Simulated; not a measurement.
# HfWC2 (R-3m): further runs

The runs below take HfWC2 through elastic constants, density of states, single point, equation of state, band structure, with PBEsol, r2SCAN.

Program: an electronic-structure code. These are calculated values, not measurements. Logs are shortened: lines on timing, memory, paths and dates and some standing lists are left out, and cuts for length are marked.

### Step 1. The structure

It takes space group R-3m (No. 166, trigonal). Conventional cell: a = 3.176 Å, b = 3.176 Å, c = 15.639 Å, α = 90.00°, β = 90.00°, γ = 120.00°. Around W (site symmetry -3m) lie 6 C at 2.21 Å. Hf (site symmetry -3m) is surrounded by 6 C at 2.29 Å. Around C (site symmetry 3m) lie 3 W at 2.21 Å and 3 Hf at 2.29 Å.

The cell comes from a database or a generator and needn't be the stable form of this composition.

### Step 2. Elastic constants, PBEsol

File input.yaml:

```yaml
crystal:
  lattice:
    - [1.5880790282, 0.9168778544, 5.2130717811]
    - [-1.5880790282, 0.9168778544, 5.2130717811]
    - [0.0, -1.8337557088, 5.2130717811]
  atoms:
    - { symbol: W, position: [0.5, 0.5, 0.5] }
    - { symbol: Hf, position: [0.0, 0.0, 0.0] }
    - { symbol: C, position: [0.754248, 0.754248, 0.754248] }
    - { symbol: C, position: [0.245752, 0.245752, 0.245752] }
hamiltonian:
  xc: pbesol
  pseudopotentials: { kind: paw }
kpoints:
  mp_grid: { grid: [8, 8, 8] }
scf:
  occupations: { method: fermi_dirac, width: 0.05 }
output:
  forces: true
  stress: true
elastic:
  mode: relaxed_ion
  stencil: two_point
```

Potentials or basis: built-in PAW.

Command:

```
dft run input.yaml --threads 2 --pin off --max-ram 5632MiB --backend cpu --events-out ev --progress --plain --runs-dir out
```

What it wrote:

```text
Warning: RAYON_NUM_THREADS=2 ignored (pool sized by the plan → 2); use --threads N
Engine: dft, aarch64-unknown-linux-gnu
Pseudopotentials: kind: paw
Pseudopotential: W, paw, valence charge 14, recommended cutoff 420 eV (normal), W.paw
Pseudopotential: Hf, paw, valence charge 26, recommended cutoff 420 eV (normal), Hf.paw
Pseudopotential: C, paw, valence charge 4, recommended cutoff 420 eV (normal), C.paw
Functional definition: PBEsol
  exchange = pbesol_x
  correlation = pbesol_c
Crystal: 4 atoms, lattice volume = 45.544 Å³
Basis set: ecut = 420 eV, 893 PW (Γ), exchange–correlation on 80×80×80 points (8 copies of the dense FFT grid, shifted against one another)
Bands: 29, of which v1, the nominal top of the filled ones, is band 24 counted from 1 (23 counted from 0)
Symmetry: 12 space group operations
Space group: R-3m (ITA 166), of the structure as read, at distance tolerance 3.6e-5 Å
k-points: 65 of 512
Non-local potential: W, projectors of the file, l = 0: 3, l = 1: 2, l = 2: 2, l = 3: 1
Non-local potential: Hf, projectors of the file, l = 0: 3, l = 1: 2, l = 2: 2, l = 3: 3
Non-local potential: C, projectors of the file, l = 0: 2, l = 1: 2, l = 2: 1
PAW form: soft (Blöchl's): semilocal exchange-correlation on the pseudo side does not see the compensation charge
PAW frozen core: W, regenerated for the run's functional, and the local potential with it (the file was generated under x = pbe(κ = 0.804, μ = 0.2195149727645171), c = pbe(β = 0.06672455060314922))
PAW frozen core: Hf, regenerated for the run's functional, and the local potential with it (the file was generated under x = pbe(κ = 0.804, μ = 0.2195149727645171), c = pbe(β = 0.06672455060314922))
PAW frozen core: C, regenerated for the run's functional, and the local potential with it (the file was generated under x = pbe(κ = 0.804, μ = 0.2195149727645171), c = pbe(β = 0.06672455060314922))
PAW one-centre angular grid: W, 590 points (default); XC on 64 Gauss nodes
PAW one-centre angular grid: Hf, 590 points (default); XC on 64 Gauss nodes
PAW one-centre angular grid: C, 110 points (default); XC on 64 Gauss nodes
Initial density: superposition of atomic densities (neutral atoms: chi_scale 0, normalization atom), corrected by the library's trained network
Initial wavefunctions: pseudopotential atomic-orbital guess
Functional: x = pbesol(κ = 0.804, μ = 0.12345679012345678), c = pbesol(β = 0.046)
SCF iter   1: F=—  HF=-26349.974456 eV  |F-HF|=—  |Δ(HF+E_count)|=         —  Δρ=8.32e-3  dr2=3.76e-2  ethr=1.77e-3  ⟨swp⟩=5.6  Hψ=8104  notcnv=0
preconditioner: auto → Kerker (q_TF=auto, 2.752 Å⁻¹)  [metal: Δε(μ)=0.044 eV  Ē_g=14.473 eV  σ=0.050 eV  W_gap=0.22  n_scr=16 (ndim 8)  ℏωp=33.9 eV  f_vac=0.000  D(μ)=1.23/eV (n_scr^D=2)]
SCF iter   2: F=—  HF=-26349.967124 eV  |F-HF|=—  |Δ(HF+E_count)|=   7.33e-3  Δρ=3.12e-3  dr2=3.09e-3  ethr=7.83e-5  ⟨swp⟩=1.5  Hψ=2463  notcnv=0  defer=1
SCF iter   3: F=—  HF=-26349.966291 eV  |F-HF|=—  |Δ(HF+E_count)|=   8.33e-4  Δρ=1.35e-3  dr2=6.44e-4  ethr=6.43e-6  ⟨swp⟩=2.5  Hψ=3390  notcnv=0  defer=1
SCF iter   4: F=—  HF=-26349.966132 eV  |F-HF|=—  |Δ(HF+E_count)|=   1.59e-4  Δρ=4.79e-4  dr2=7.31e-5  ethr=1.34e-6  ⟨swp⟩=2.0  Hψ=3377  notcnv=0  defer=1
SCF iter   5: F=—  HF=-26349.966084 eV  |F-HF|=—  |Δ(HF+E_count)|=   4.78e-5  Δρ=1.51e-4  dr2=6.54e-6  ethr=1.52e-7  ⟨swp⟩=2.0  Hψ=2912  notcnv=0  defer=1
SCF iter   6: F=—  HF=-26349.966077 eV  |F-HF|=—  |Δ(HF+E_count)|=   7.81e-6  Δρ=3.31e-5  dr2=5.61e-7  ethr=1.36e-8  ⟨swp⟩=2.0  Hψ=3373  notcnv=0  defer=1
SCF iter   7: F=—  HF=-26349.966078 eV  |F-HF|=—  |Δ(HF+E_count)|=   1.65e-6  Δρ=8.22e-6  dr2=3.33e-8  ethr=1.17e-9  ⟨swp⟩=2.0  Hψ=3387  notcnv=0  defer=1
SCF iter   8: F=—  HF=-26349.966078 eV  |F-HF|=—  |Δ(HF+E_count)|=   1.36e-8  Δρ=2.40e-6  dr2=2.57e-9  ethr=6.93e-11  ⟨swp⟩=2.0  Hψ=3378  notcnv=0  defer=1
SCF iter   9: F=—  HF=-26349.966078 eV  |F-HF|=—  |Δ(HF+E_count)|=   1.15e-9  Δρ=5.66e-7  dr2=1.22e-10  ethr=5.36e-12  ⟨swp⟩=2.0  Hψ=2955  notcnv=0  defer=1
SCF iter  10: F=—  HF=-26349.966078 eV  |F-HF|=—  |Δ(HF+E_count)|=  2.91e-11  Δρ=1.08e-7  dr2=4.32e-12  ethr=2.53e-13 (applied; sched 1.00e-12)  ⟨swp⟩=2.0  Hψ=3383  notcnv=0  defer=3
SCF iter  11: F=—  HF=-26349.966078 eV  |F-HF|=—  |Δ(HF+E_count)|=  7.28e-12  Δρ=2.40e-8  dr2=3.18e-13  ethr=9.00e-15 (applied; sched 1.00e-12)  ⟨swp⟩=2.0  Hψ=3365  notcnv=0  defer=3
SCF iter  12: F=-26349.966078 eV  HF=-26349.966078 eV  |F-HF|=3.64e-12  |Δ(HF+E_count)|=  1.09e-11  Δρ=4.89e-9  dr2=6.53e-15  ethr=1.00e-12  ⟨swp⟩=4.4  Hψ=6835  notcnv=0
SCF 1 converged in 12 iterations: F = -26349.966078 eV  dr2 = 6.53e-15
relax step   1: F+E_penalty+E_count = -26349.96607821 eV  Δ(F+E_penalty+E_count) = +0.000e0 eV  max|allowed force component| = 8.792e-2 eV/Å  Δτ_max = 0.0000 Å  (12 SCF iters, accepted)
Initial density: handed on by an earlier stage of this run
[... 264 lines left out ...]
SCF iter   1: F=—  HF=-26349.966339 eV  |F-HF|=—  |Δ(HF+E_count)|=         —  Δρ=9.54e-8  dr2=8.96e-13  ethr=1.00e-12  ⟨swp⟩=2.4  Hψ=21598  notcnv=0
SCF iter   2: F=—  HF=-26349.966337 eV  |F-HF|=—  |Δ(HF+E_count)|=   2.05e-6  Δρ=4.36e-8  dr2=2.17e-13  ethr=1.87e-15 (applied; sched 1.00e-12)  ⟨swp⟩=3.0  Hψ=11038  notcnv=0
SCF iter   3: F=-26349.966337 eV  HF=-26349.966337 eV  |F-HF|=3.64e-12  |Δ(HF+E_count)|=  3.64e-12  Δρ=3.00e-8  dr2=8.81e-14  ethr=1.00e-12  ⟨swp⟩=4.0  Hψ=15088  notcnv=0
SCF 26 converged in 3 iterations: F = -26349.966337 eV  dr2 = 8.81e-14
SCF converged after 5 iterations
Free energy (F): -26349.966468 eV
Harris-Foulkes:  -26349.966468 eV  (|F-HF|=7.28e-12)
Internal energy: -26349.956404 eV  (E = F + TS)
E sigma→0 (E₀):  -26349.961436 eV
Entropy (-TS):   -0.010064 eV (-2.516 meV/atom)
Fermi energy:    21.392771 eV
--- Per-component energies (eV) ---
  E_band       = 61.374013
  E_kinetic    = 1051.857985
  E_local      = -6021.149590  (includes V_loc(G=0)·N_el)
  E_nonlocal   = -1182.836301
  E_hartree    = 2779.868657
  E_xc         = -660.087256
  E_vxc        = -625.703834  (∫ρ·V_xc dr)
  E_paw        = -15433.264918  (= ΣΔE_a)
  E_vpaw       = 1279.468499  (= ΣTr[D̂ρ^β])
  E_aug_tail   = -0.000048  (compensation charges beyond the density's cutoff)
  E_ewald      = -6885.860019
  E_core_change = 1.515085  (= ΣΔE_core)
  E_smearing   = -0.010064  (= −TS)
  E_closure    = -0.000000  (closes the sum)
  Σ components = -26349.966468   (vs F -26349.966468, Δ=0.00e0)
--- Forces (eV/Å), atoms counted from 1 ---
  atom   1  W     -0.00000000     0.00000000     0.00000000
  atom   2  Hf     0.00000000     0.00000000     0.00000000
  atom   3  C     -0.00000000    -0.00000000    -0.00003163
  atom   4  C     -0.00000000     0.00000000     0.00003163
  max |Σ_I F_I| component: 6.94e-18 eV/Å
--- Stress (GPa, compression-positive) ---
       -8.465653       0.000000      -0.000000
        0.000000      -8.465653       0.000000
       -0.000000       0.000000      -8.478703
  P = ⅓ Tr σ = -8.4700 GPa (-84.700 kbar)
--- Band table (eV; the first three rows and the last of 65) ---
  k-point 0: bands = ["-53.6017", "-40.5695", "-17.7890", "-17.7430", "-17.7430", "-9.4951", "-9.0097", "-9.0097", "6.9774", "9.3886", "9.4855", "9.4928", "9.4928", "9.5260", "9.5260", "9.5830", "11.4395", "13.1067", "16.0539", "16.0539", "20.0349", "20.0349", "20.2510", "21.1678", "21.1841", "21.1841", "22.3678", "22.3678", "24.8080"]
  k-point 1: bands = ["-53.5991", "-40.5632", "-17.7955", "-17.7794", "-17.7553", "-9.4777", "-9.1206", "-9.0339", "7.3552", "9.3942", "9.4905", "9.4934", "9.4982", "9.5193", "9.5244", "9.5720", "11.1035", "13.5689", "16.2337", "16.2674", "18.6909", "19.3469", "19.4193", "20.2469", "21.6136", "21.9994", "23.1202", "23.7340", "24.7969"]
  k-point 2: bands = ["-53.5928", "-40.5479", "-17.9201", "-17.7846", "-17.7563", "-9.4360", "-9.3784", "-9.0918", "8.3209", "9.4030", "9.5015", "9.5058", "9.5090", "9.5162", "9.5215", "9.5485", "10.5811", "14.5242", "16.3302", "16.5677", "16.7454", "18.2517", "18.5304", "20.3059", "22.2115", "22.9189", "23.3159", "24.2449", "25.0816"]
  k-point 64: bands = ["-53.6016", "-40.5697", "-17.7822", "-17.7430", "-17.7430", "-9.5242", "-9.0102", "-9.0102", "8.1437", "8.9963", "9.4749", "9.4857", "9.4889", "9.4889", "9.5242", "9.5242", "9.5830", "16.1355", "16.7256", "16.7256", "16.9123", "18.5238", "18.5238", "20.7511", "20.7511", "22.3141", "22.9837", "23.4455", "23.4455"]
--- Elastic constants: 3 strain directions × 2 members + reference (group order 12) ---
  dense FFT box of the reference and of every strained cell: 40×40×40
  strains applied: 11, 33, 23; error gains: componentwise 1.00 (the most a stress slope's error grows in a printed constant), spectral 1.41 (1 for all six strains in a standard setting)
  reference relaxed by the batch: 3 steps; max|allowed force component| 8.79e-2 eV/Å at the deck's positions, 3.16e-5 at the last accepted step, 3.16e-5 by the solve of record
  largest displacement 4.4e-3 Å; the constants are those of the deck's cell at these positions:
  atoms:
    - { symbol: W, position: [0.5000000000000001, 0.5000000000000001, 0.5000000000000001] }
    - { symbol: Hf, position: [2.773034704583151e-20, 2.773034704583152e-20, 2.7730347045831525e-20] }
    - { symbol: C, position: [0.7545320818465394, 0.7545320818465394, 0.7545320818465394] }
    - { symbol: C, position: [0.24546791815346086, 0.24546791815346086, 0.24546791815346086] }
  C = ∂σ_k/∂η_j (tension-positive GPa; Voigt order 11 22 33 23 13 12):
       545.621    144.516    163.109     38.672     -0.000     -0.000
       144.516    545.621    163.109    -38.672     -0.000     -0.000
       162.990    162.990    530.924     -0.000     -0.000     -0.000
        38.692    -38.692      0.000    227.930     -0.000     -0.000
        -0.000      0.000      0.000     -0.000    227.930     38.692
         0.000     -0.000     -0.000      0.000     38.672    200.553
  reference stress σ⁰ (GPa):      8.466      8.466      8.479     -0.000      0.000     -0.000
  C* (energy form; C + prestress term) asymmetry max|C*_kj − C*_jk| = 1.061e-1 GPa — a small one proves nothing (zero by symmetry where the batch's group is 432, −43m or m−3m); a large one is finite-difference/SCF noise where every solve meets its electron count
  moduli (Voigt/Reuss/Hill, GPa): K = 284.82/284.82/284.82   G = 208.05/201.31/204.68   E = 495.38   ν = 0.210
  mechanically stable: yes (min eigenvalue of sym C = 173.21 GPa)
  the stresses are not corrected for the forces that the relaxations left standing (`elastic.f_tol`)
  strain η (Voigt 11):  stress-route row diagonal C_11 = 545.62 GPa, energy-path curvature d²(F+E_count+ΔE)/dδ²/Ω₀ = 546.11 GPa
         δ    σ_11 (GPa)             F (eV)   n_scf  n_hpsi   n_pw
    -2.000e-3       7.3664      -26349.9709568       3   50713    901   relax 4 steps, max|allowed force component| 2.12e-5 eV/Å
     2.000e-3       9.5489      -26349.9613593       3   50858    908   relax 3 steps, max|allowed force component| 2.67e-7 eV/Å
  strain η (Voigt 33):  stress-route row diagonal C_33 = 530.92 GPa, energy-path curvature d²(F+E_count+ΔE)/dδ²/Ω₀ = 530.74 GPa
         δ    σ_33 (GPa)             F (eV)   n_scf  n_hpsi   n_pw
    -2.000e-3       7.4115      -26349.9709683       3   21933    906   relax 2 steps, max|allowed force component| 8.40e-6 eV/Å
     2.000e-3       9.5352      -26349.9613374       3   22018    909   relax 3 steps, max|allowed force component| 4.10e-8 eV/Å
  strain η (Voigt 23):  stress-route row diagonal C_44 = 227.93 GPa, energy-path curvature d²(F+E_count+ΔE)/dδ²/Ω₀ = 223.60 GPa
         δ    σ_23 (GPa)             F (eV)   n_scf  n_hpsi   n_pw
    -2.000e-3      -0.4552      -26349.9663450       3   50745    908   relax 2 steps, max|allowed force component| 3.28e-5 eV/Å
     2.000e-3       0.4565      -26349.9663368       3   50858    907   relax 2 steps, max|allowed force component| 3.08e-5 eV/Å
```

Wall time 3 min (2 threads of Arm Neoverse N1, shared host); peak memory 0.55 GiB.

Results:

```
Free energy            : -26349.9665 eV
Pressure               : -8.5 GPa
Band gap on the k mesh : none (metal or under the smearing width)
Voigt bulk modulus     : 285 GPa
```

Elastic tensor in Voigt notation (GPa, in the Cartesian axes of the cell as first typed):
```
546 145 163  39   0   0
145 546 163 -39   0   0
163 163 531   0   0   0
 39 -39   0 228   0   0
  0   0   0   0 228  39
  0   0   0   0  39 201
```

Caveat: the cell is more than 3 GPa from zero pressure, which shifts response properties; elastic constants of metals need much finer meshes, so these are rough; the PAW data sets come from PBE, with cores solved anew for the run's functional, which leaves a small shift of forces and pressure. Spin-orbit coupling is left out, which matters for the levels of Hf, W.

### Step 3. Density of states, PBEsol

input.yaml: that of step 2 with these lines changed.

```diff
@@ -17,2 +17,3 @@
   occupations: { method: fermi_dirac, width: 0.05 }
+  n_extra_bands: 10
 output:
@@ -20,4 +21,3 @@
   stress: true
-elastic:
-  mode: relaxed_ion
-  stencil: two_point
+  eigenvalues: true
+  dos: { projected: false, de: 0.05, nscf_kmesh: { grid: [12, 12, 12] } }
```

Potentials or basis: built-in PAW.

Command:

```
dft run input.yaml --threads 2 --pin off --max-ram 5632MiB --backend cpu --events-out ev --progress --plain --runs-dir out
```

Wall time 9.4 s (2 threads of Arm Neoverse N1, shared host); peak memory 0.41 GiB.

Results (log left out):

- Free energy: -26349.9661 eV
- Pressure: -8.5 GPa
- Largest force: 0.088 eV/Å
- Band gap on the k mesh: none (metal or under the smearing width)
- Density of states at the Fermi level: 1.16 states/eV per cell

Forces in eV/Å, atoms in the order of the input:
```
W    0.000  0.000  0.000
Hf   0.000  0.000  0.000
C    0.000  0.000  0.088
C    0.000  0.000 -0.088
```

Levels at points of the mesh, in eV from the Fermi level:
```csv
k point,band 21,band 22,band 23,band 24,band 25,band 26,band 27,band 28
"(0.00, 0.00, 0.00)",-1.36,-1.36,-1.14,-0.22,-0.20,-0.20,0.97,0.97
"(0.00, 0.00, -0.50)",-4.54,-4.28,-3.29,-0.68,0.36,1.55,2.22,5.42
"(0.00, -0.50, -0.50)",-4.31,-4.03,-1.52,-1.47,1.43,2.04,2.99,3.23
"(-0.50, -0.50, -0.50)",-4.49,-2.88,-2.88,-0.64,-0.64,0.90,1.62,2.06
```

States per cell in windows of 0.5 eV (zero at the Fermi level; states under -8 eV left out):
```tsv
from (eV)	total
-8.0	0.19
-7.5	0.39
-7.0	0.87
-6.5	0.63
-6.0	0.82
-5.5	1.39
-5.0	2.30
-4.5	2.25
-4.0	1.11
-3.5	0.86
-3.0	0.66
-2.5	0.38
-2.0	0.27
-1.5	0.57
-1.0	0.69
-0.5	0.56
0.0	0.59
0.5	0.71
1.0	1.25
1.5	1.64
2.0	1.03
2.5	0.86
3.0	1.26
3.5	1.12
4.0	1.19
4.5	1.22
5.0	1.25
5.5	0.92
6.0	0.86
6.5	0.82
7.0	1.00
7.5	0.67
```

Caveat: the PAW data sets come from PBE, with cores solved anew for the run's functional, which leaves a small shift of forces and pressure; the density of states is complete only up to the lowest level of the last band computed. Spin-orbit coupling is left out, which matters for the levels of Hf, W.

### Step 4. Single point, r2SCAN, 10.70 Å³/atom (volume scaled by 0.94)

File input.yaml:

```yaml
crystal:
  lattice:
    - [1.5556601556, 0.8981608096, 5.1066527005]
    - [-1.5556601556, 0.8981608096, 5.1066527005]
    - [0.0, -1.7963216191, 5.1066527005]
  atoms:
    - { symbol: W, position: [0.5, 0.5, 0.5] }
    - { symbol: Hf, position: [0.0, 0.0, 0.0] }
    - { symbol: C, position: [0.754248, 0.754248, 0.754248] }
    - { symbol: C, position: [0.245752, 0.245752, 0.245752] }
hamiltonian:
  xc: r2scan
  pseudopotentials: { kind: paw }
kpoints:
  mp_grid: { grid: [10, 10, 10] }
scf:
  occupations: { method: fermi_dirac, width: 0.05 }
output:
  forces: true
  stress: true
  eigenvalues: true
```

Command:

```
dft run input.yaml --threads 2 --pin off --max-ram 5632MiB --backend cpu --events-out ev --progress --plain --runs-dir out
```

Run time: 16 s. Hardware: 2 threads of Arm Neoverse N1, shared host; peak memory 0.54 GiB.

It converged, with:

| Property | Result |
| --- | --- |
| Free energy | -26635.6005 eV |
| Pressure | 17.7 GPa |
| Largest force | 0.124 eV/Å |
| Band gap on the k mesh | none (metal or under the smearing width) |

Caveat: the PAW data sets come from PBE, with cores solved anew for the run's functional, which leaves a small shift of forces and pressure.

### Step 5. Single point, r2SCAN, 10.93 Å³/atom (volume scaled by 0.96)

input.yaml: that of step 4 with these lines changed.

```diff
@@ -2,5 +2,5 @@
   lattice:
-    - [1.5556601556, 0.8981608096, 5.1066527005]
-    - [-1.5556601556, 0.8981608096, 5.1066527005]
-    - [0.0, -1.7963216191, 5.1066527005]
+    - [1.5666158697, 0.9044860941, 5.1426162284]
+    - [-1.5666158697, 0.9044860941, 5.1426162284]
+    - [0.0, -1.8089721882, 5.1426162284]
   atoms:
```

Command:

```
dft run input.yaml --threads 2 --pin off --max-ram 5632MiB --backend cpu --events-out ev --progress --plain --runs-dir out
```

It took 16 s on 2 threads of Arm Neoverse N1, shared host; peak memory 0.54 GiB.

It converged, with:

* Free energy: -26635.6783 eV
* Pressure: 9.9 GPa
* Largest force: 0.085 eV/Å
* Band gap on the k mesh: none (metal or under the smearing width)

Caveat: the PAW data sets come from PBE, with cores solved anew for the run's functional, which leaves a small shift of forces and pressure.

### Step 6. Single point, r2SCAN, 11.16 Å³/atom (volume scaled by 0.98)

input.yaml: that of step 5 with these lines changed.

```diff
@@ -2,5 +2,5 @@
   lattice:
-    - [1.5666158697, 0.9044860941, 5.1426162284]
-    - [-1.5666158697, 0.9044860941, 5.1426162284]
-    - [0.0, -1.8089721882, 5.1426162284]
+    - [1.5774204585, 0.9107241263, 5.178083668]
+    - [-1.5774204585, 0.9107241263, 5.178083668]
+    - [0.0, -1.8214482527, 5.178083668]
   atoms:
```

Potentials or basis: built-in PAW.

Command:

```
dft run input.yaml --threads 2 --pin off --max-ram 5632MiB --backend cpu --events-out ev --progress --plain --runs-dir out
```

It took 17 s on 2 threads of Arm Neoverse N1, shared host; peak memory 0.55 GiB.

Results (log left out):

```
Free energy            : -26635.7140 eV
Pressure               : 2.8 GPa
Largest force          : 0.049 eV/Å
Band gap on the k mesh : none (metal or under the smearing width)
```

Caveat: the PAW data sets come from PBE, with cores solved anew for the run's functional, which leaves a small shift of forces and pressure.

### Step 7. Single point, r2SCAN, 11.39 Å³/atom

input.yaml: that of step 6 with these lines changed.

```diff
@@ -2,5 +2,5 @@
   lattice:
-    - [1.5774204585, 0.9107241263, 5.178083668]
-    - [-1.5774204585, 0.9107241263, 5.178083668]
-    - [0.0, -1.8214482527, 5.178083668]
+    - [1.5880790282, 0.9168778544, 5.2130717811]
+    - [-1.5880790282, 0.9168778544, 5.2130717811]
+    - [0.0, -1.8337557088, 5.2130717811]
   atoms:
```

Command:

```
dft run input.yaml --threads 2 --pin off --max-ram 5632MiB --backend cpu --events-out ev --progress --plain --runs-dir out
```

Wall time 17 s (2 threads of Arm Neoverse N1, shared host); peak memory 0.55 GiB.

Results (log left out):

| Item | Value |
| --- | --- |
| Free energy | -26635.7117 eV |
| Pressure | -3.5 GPa |
| Largest force | 0.017 eV/Å |
| Band gap on the k mesh | none (metal or under the smearing width) |

Caveat: the PAW data sets come from PBE, with cores solved anew for the run's functional, which leaves a small shift of forces and pressure.

[end of part 1 of 2]
